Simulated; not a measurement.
# ZrOs: stress in a strained cell

Aim: deform ZrOs (equal xx and yy strain of +2 %) and compute stress, forces and field gradients with LAPW, PAW and all-electron datasets made for the crystal.

Computed with an electronic-structure code (DFT LDA, scalar-relativistic, unless a step's input says otherwise).

## Step 1: The structure to begin with

Symmetry: Pm-3m, No. 221, cubic system. Conventional cell: a = 3.263 Å, b = 3.263 Å, c = 3.263 Å, α = 90.00°, β = 90.00°, γ = 90.00°. Around Zr (site symmetry m-3m) lie 8 Os at 2.83 Å. Os (site symmetry m-3m) is surrounded by 8 Zr at 2.83 Å.

As a file:

```cif
data_structure
_symmetry_space_group_name_H-M 'P 1'
_symmetry_Int_Tables_number 1
_cell_length_a 3.2630
_cell_length_b 3.2630
_cell_length_c 3.2630
_cell_angle_alpha 90.000
_cell_angle_beta 90.000
_cell_angle_gamma 90.000
_cell_volume 34.74
loop_
_atom_site_label
_atom_site_type_symbol
_atom_site_fract_x
_atom_site_fract_y
_atom_site_fract_z
_atom_site_occupancy
Zr1 Zr 0.50000 0.50000 0.50000 1
Os1 Os 0.00000 0.00000 0.00000 1
```

Atoms are numbered in the order of the input: Zr1, Os2.

## Step 2: The deformed structure

Space group Pm-3m before, P4/mmm after.

## Step 3: All-electron LAPW

The input, input.yaml:

```yaml
crystal:
  lattice:
    - [3.32826, 0.0, 0.0]
    - [0.0, 3.32826, 0.0]
    - [0.0, 0.0, 3.263]
  atoms:
    - { symbol: Zr, position: [0.5, 0.5, 0.5] }
    - { symbol: Os, position: [0.0, 0.0, 0.0] }
kpoints:
  mp_grid: { grid: [13, 13, 13] }
  band_path:
    path:
      - [0.0, 0.0, 0.0]
      - [0.0, 0.5, 0.0]
      - [0.5, 0.5, 0.0]
      - [0.0, 0.0, 0.0]
      - [0.0, 0.0, 0.5]
      - [0.0, 0.5, 0.5]
      - [0.5, 0.5, 0.5]
      - [0.0, 0.0, 0.5]
      - [0.0, 0.5, 0.0]
    npoints: 5
scf:
  occupations: { method: fermi_dirac, width: 0.03 }
hamiltonian:
  xc: lda
  pseudopotentials: { kind: all_electron, lapw: { basis_error: 0.00025 } }
output:
  forces: true
  stress: true
  eigenvalues: true
```

The run is started by

```
> dft run input.yaml --threads 1 --pin off --max-ram 3072MiB --backend cpu --events-out ev --progress --plain --runs-dir out
```

The log of the run (excerpt; [...] marks lines left out):

```text
LAPW: plane waves up to 8.301 Å⁻¹, error target 2.5e-4 eV per atom; small_component_spin mean_spin; Zr in spheres of 1.377 Å, 30 of its electrons in bands, Dirac shells []; Os in spheres of 1.487 Å, 40 of its electrons in bands, Dirac shells []
[...]
Pseudopotentials: kind: all_electron
Pseudopotential: Zr, LAPW, valence charge 30, Koelling and Harmon's equation, gaussian nucleus
Pseudopotential: Os, LAPW, valence charge 40, Koelling and Harmon's equation, gaussian nucleus
Functional definition: SPW92
[...]
Crystal: 2 atoms, lattice volume = 36.145 Å³
Basis set: ecut = 262.51070017005316 eV, 349 PW (Γ), exchange–correlation at level 2
Bands: 42, of which v1, the nominal top of the filled ones, is band 35 counted from 1 (34 counted from 0)
Symmetry: 16 space group operations
Space group: P4/mmm (ITA 123), of the structure as read, at distance tolerance 3.3e-5 Å
k-points: 196 of 2197
[...]
SCF iter   1: F=—  HF=-566982.155094 eV  |F-HF|=—  |Δ(HF+E_count)|=         —  Δρ=2.88e-2  dr2=4.45e-1  ethr=6.35e-4  ⟨swp⟩=2.4  Hψ=50263  notcnv=0
[...]
the basis was enlarged: its passes take 2.1 MiB over the memory plan, 1 of 1 planned eigensolver slots
[...]
SCF iter  10: F=-566981.847167 eV  HF=-566981.847167 eV  |F-HF|=4.63e-8  |Δ(HF+E_count)|=   1.20e-7  Δρ=1.17e-5  dr2=5.59e-8  ethr=1.43e-9  ⟨swp⟩=2.0  Hψ=24715  notcnv=0
[...]
NSCF: frozen V_eff on 41 k-points
SCF converged after 10 iterations
Free energy (F): -566981.847167 eV
[...]
E sigma→0 (E₀):  -566981.846183 eV
Entropy (-TS):   -0.001967 eV (-0.983 meV/atom)
Fermi energy:    22.388987 eV
[...]
--- Forces (eV/Å), atoms counted from 1 ---
  atom   1  Zr     0.00000000    -0.00000000     0.00000000
  atom   2  Os     0.00000000     0.00000000     0.00000000
[...]
--- Stress (GPa, compression-positive) ---
      -16.164125       0.000000       0.000000
        0.000000     -16.164125       0.000000
        0.000000       0.000000     -12.153782
  P = ⅓ Tr σ = -14.8273 GPa (-148.273 kbar)
--- Band table (eV; the first three rows and the last of 196) ---
[...]
```

Wall time 93 s (1 thread of Arm Neoverse V2, shared host); peak memory 0.95 GiB.

This run gives: pressure -14.83 GPa; no gap.

## Step 4: PAW with frozen cores

The input, input.yaml:

```yaml
crystal:
  lattice:
    - [3.32826, 0.0, 0.0]
    - [0.0, 3.32826, 0.0]
    - [0.0, 0.0, 3.263]
  atoms:
    - { symbol: Zr, position: [0.5, 0.5, 0.5] }
    - { symbol: Os, position: [0.0, 0.0, 0.0] }
kpoints:
  mp_grid: { grid: [13, 13, 13] }
scf:
  occupations: { method: fermi_dirac, width: 0.03 }
hamiltonian:
  xc: lda
  pseudopotentials: { kind: paw }
output:
  forces: true
  stress: true
  eigenvalues: true
  efg: { contact_densities: true }
  write_density: true
  write_potential: true
  elf: true
  volumetric_format: npy
```

The run is started by

```
> dft run input.yaml --threads 1 --pin off --max-ram 3072MiB --backend cpu --events-out ev --progress --plain --runs-dir out
```

The log of the run (excerpt; [...] marks lines left out):

```text
Zr, Os: output.efg is read without spin–orbit coupling, which moves field gradients at and beside such atoms by some per cent and up to a factor of two; PAW files take it under magnetization.noncollinear and magnetization.spin_orbit
[...]
Pseudopotentials: kind: paw
Pseudopotential: Zr, paw, valence charge 12, recommended cutoff 420 eV (normal)
Pseudopotential: Os, paw, valence charge 16, recommended cutoff 420 eV (normal)
Functional definition: SPW92
[...]
Crystal: 2 atoms, lattice volume = 36.145 Å³
Basis set: ecut = 420 eV, 723 PW (Γ)
Bands: 18, of which v1, the nominal top of the filled ones, is band 14 counted from 1 (13 counted from 0)
Symmetry: 16 space group operations
Space group: P4/mmm (ITA 123), of the structure as read, at distance tolerance 3.3e-5 Å
k-points: 196 of 2197
[...]
  atom   1  Zr     0.00000000    -0.00000000     0.00000000
  atom   2  Os    -0.00000000     0.00000000     0.00000000
[...]
--- Stress (GPa, compression-positive) ---
      -16.188883       0.000000       0.000000
        0.000000     -16.188883       0.000000
        0.000000       0.000000     -12.174031
  P = ⅓ Tr σ = -14.8506 GPa (-148.506 kbar)
--- PAW observables at the nuclei: V_zz in 10²¹ V/m², potentials from the cell's mean, atoms counted from 1 ---
  atom   1  Zr V_zz =    +0.169599   η = 0.0000   by run symmetry: allowed
            electrostatic potential = -5935.468741 V   contact ρ = 488388.297902 e/Å³
  atom   2  Os V_zz =    -4.148248   η = 0.0000   by run symmetry: allowed
            electrostatic potential = -15460.592458 V   contact ρ = 10272525.330500 e/Å³
--- Band table (eV; the first three rows and the last of 196) ---
  k-point 0: bands = ["-67.2516", "-30.0513", "-26.6054", "-26.6054", "-26.5808", "-7.9711", "-7.9711", "-7.9423", "10.8628", "13.7313", "13.7704", "17.0407", "17.2252", "17.2252", "20.5485", "20.8263", "23.5973", "23.5973"]
[...]
```

Wall time 10 s (1 thread of Arm Neoverse V2, shared host); peak memory 0.46 GiB.

This run gives: pressure -14.85 GPa; no gap; Vzz Zr1 0.17 (η = 0.00), Os2 -4.15 (η = 0.00) (10²¹ V/m²).

Density in a lattice plane of the grid's cell (edges 3.33 and 3.26 Å, at 0.000 of the third edge), which holds Os.

Values in e/Å³, 12 rows by 12 columns:
```
7.58 6.85 4.01 1.30 0.46 0.26 0.23 0.26 0.46 1.30 4.01 6.85
4.94 4.12 2.21 0.83 0.38 0.25 0.22 0.25 0.38 0.83 2.21 4.12
1.67 1.39 0.85 0.48 0.30 0.22 0.20 0.22 0.30 0.48 0.85 1.39
0.52 0.49 0.40 0.30 0.23 0.19 0.18 0.19 0.23 0.30 0.40 0.49
0.28 0.28 0.26 0.22 0.19 0.17 0.16 0.17 0.19 0.22 0.26 0.28
0.25 0.24 0.23 0.21 0.18 0.16 0.15 0.16 0.18 0.21 0.23 0.24
0.28 0.28 0.26 0.22 0.19 0.17 0.16 0.17 0.19 0.22 0.26 0.28
0.52 0.49 0.40 0.30 0.23 0.19 0.18 0.19 0.23 0.30 0.40 0.49
1.67 1.39 0.85 0.48 0.30 0.22 0.20 0.22 0.30 0.48 0.85 1.39
4.94 4.12 2.21 0.83 0.38 0.25 0.22 0.25 0.38 0.83 2.21 4.12
7.58 6.85 4.01 1.30 0.46 0.26 0.23 0.26 0.46 1.30 4.01 6.85
7.79 7.54 4.78 1.55 0.49 0.27 0.24 0.27 0.49 1.55 4.78 7.54
```
Columns run along the first of these edges and rows up along the second, over one cell in 12 and 12 even steps from the bottom left corner. Atoms in the plane (fractional): Os at (0.00, 0.00).

ELF in the same plane.

Values, 12 rows by 12 columns:
```
0.49 0.63 0.63 0.36 0.23 0.35 0.45 0.35 0.23 0.36 0.63 0.63
0.62 0.64 0.55 0.34 0.31 0.40 0.45 0.40 0.31 0.34 0.55 0.64
0.36 0.37 0.35 0.34 0.38 0.41 0.42 0.41 0.38 0.34 0.35 0.37
0.20 0.23 0.31 0.38 0.40 0.36 0.33 0.36 0.40 0.38 0.31 0.23
0.32 0.35 0.40 0.42 0.36 0.27 0.24 0.27 0.36 0.42 0.40 0.35
0.44 0.44 0.46 0.43 0.34 0.24 0.20 0.24 0.34 0.43 0.46 0.44
0.32 0.35 0.40 0.42 0.36 0.27 0.24 0.27 0.36 0.42 0.40 0.35
0.20 0.23 0.31 0.38 0.40 0.36 0.33 0.36 0.40 0.38 0.31 0.23
0.36 0.37 0.35 0.34 0.38 0.41 0.42 0.41 0.38 0.34 0.35 0.37
0.62 0.64 0.55 0.34 0.31 0.40 0.45 0.40 0.31 0.34 0.55 0.64
0.49 0.63 0.63 0.36 0.23 0.35 0.45 0.35 0.23 0.36 0.63 0.63
0.24 0.50 0.61 0.35 0.20 0.33 0.44 0.33 0.20 0.35 0.61 0.50
```
Columns run along the first of these edges and rows up along the second, over one cell in 12 and 12 even steps from the bottom left corner. Atoms in the plane (fractional): Os at (0.00, 0.00).

Both are smooth fields of the valence electrons: close to the nuclei they are not physical.

Maxima of ELF outside the ion cores: 0.46 between the atoms, 1.7 Å from Os.

## Step 5: Datasets made for this crystal

Changes to input.yaml since step 4:

```diff
@@ -14,3 +14,3 @@
   xc: lda
-  pseudopotentials: { kind: paw }
+  pseudopotentials: { kind: all_electron, datasets: crystal }
 output:
@@ -20,5 +20 @@
   efg: { contact_densities: true }
-  write_density: true
-  write_potential: true
-  elf: true
-  volumetric_format: npy
```

The run is started by

```
> dft run input.yaml --threads 1 --pin off --max-ram 3072MiB --backend cpu --events-out ev --progress --plain --runs-dir out
```

The log of the run (excerpt; [...] marks lines left out):

```text
[...]
band count auto-derived: 28 (N_el = 42.0; filled up to band 21; 26 by the electrons, moments and atoms)
Zr, Os: output.efg is read without spin–orbit coupling, which moves field gradients at and beside such atoms by some per cent and up to a factor of two; PAW files take it under magnetization.noncollinear and magnetization.spin_orbit
[...]
Pseudopotentials: kind: all_electron
Pseudopotential: Zr, paw, valence charge 12, recommended cutoff 460 eV (normal), Koelling and Harmon's equation, gaussian nucleus
Pseudopotential: Os, paw, valence charge 30, recommended cutoff 460 eV (normal), Koelling and Harmon's equation, gaussian nucleus
Functional definition: SPW92
[...]
Crystal: 2 atoms, lattice volume = 36.145 Å³
Basis set: ecut = 460 eV, 791 PW (Γ)
Bands: 28, of which v1, the nominal top of the filled ones, is band 21 counted from 1 (20 counted from 0)
[...]
Fermi energy:    22.388976 eV
[...]
  The terms above E_closure are by the made datasets' own strengths, without shells solved beside the bands.
--- Forces (eV/Å), atoms counted from 1 ---
  atom   1  Zr     0.00000000     0.00000000     0.00000000
  atom   2  Os    -0.00000000     0.00000000     0.00000000
[...]
--- Stress (GPa, compression-positive) ---
      -16.162102       0.000000       0.000000
        0.000000     -16.162102       0.000000
        0.000000       0.000000     -12.151850
  P = ⅓ Tr σ = -14.8254 GPa (-148.254 kbar)
--- PAW observables at the nuclei: V_zz in 10²¹ V/m², potentials from the cell's mean, atoms counted from 1 ---
  atom   1  Zr V_zz =    +0.176574   η = 0.0000   by run symmetry: allowed
            electrostatic potential = -5931.361774 V   contact ρ = 488445.149186 e/Å³
  atom   2  Os V_zz =    -4.204783   η = 0.0000   by run symmetry: allowed
            electrostatic potential = -15454.364137 V   contact ρ = 10266679.982678 e/Å³
--- Band table (eV; the first three rows and the last of 196) ---
[... band rows left out ...]
[...]
```

It took 56 s on 1 thread of Arm Neoverse V2, shared host; peak memory 1.2 GiB.

Read from it: pressure -14.83 GPa; no gap; Vzz Zr1 0.18 (η = 0.00), Os2 -4.20 (η = 0.00) (10²¹ V/m²).

## Step 6: Side by side

Stress (GPa, compression positive):

| method | xx | yy | zz | yz | xz | xy |
| --- | --- | --- | --- | --- | --- | --- |
| LAPW | -16.16 | -16.16 | -12.15 | 0.00 | 0.00 | 0.00 |
| PAW | -16.19 | -16.19 | -12.17 | 0.00 | 0.00 | 0.00 |
| crystal datasets | -16.16 | -16.16 | -12.15 | 0.00 | 0.00 | 0.00 |

| method | pressure (GPa) | Vzz Zr1 (10²¹ V/m²) | Vzz Os2 (10²¹ V/m²) | SCF cycles, all passes |
| --- | --- | --- | --- | --- |
| LAPW | -14.83 | – | – | 10 |
| PAW | -14.85 | 0.17 | -4.15 | 6 |
| crystal datasets | -14.83 | 0.18 | -4.20 | 11 |

## Step 7: What came out

| quantity | value |
| --- | --- |
| pressure | LAPW -14.83, PAW -14.85, crystal datasets -14.83 GPa |
| largest shear or deviatoric stress (LAPW) | 2.67 GPa |

The largest part of the stress beyond the pressure is 2.67 GPa in size, in the zz component; the atoms are carried along and not relaxed. No run of the undeformed cell stands beside it, so the pressure holds what the given cell had before the change. PAW: stress within 0.02 GPa of LAPW. Crystal datasets: stress within 0.01 GPa of LAPW. Spin-orbit coupling is left out, though the cell holds Os; in elements this heavy it can shift bands and gaps by tenths of an eV.
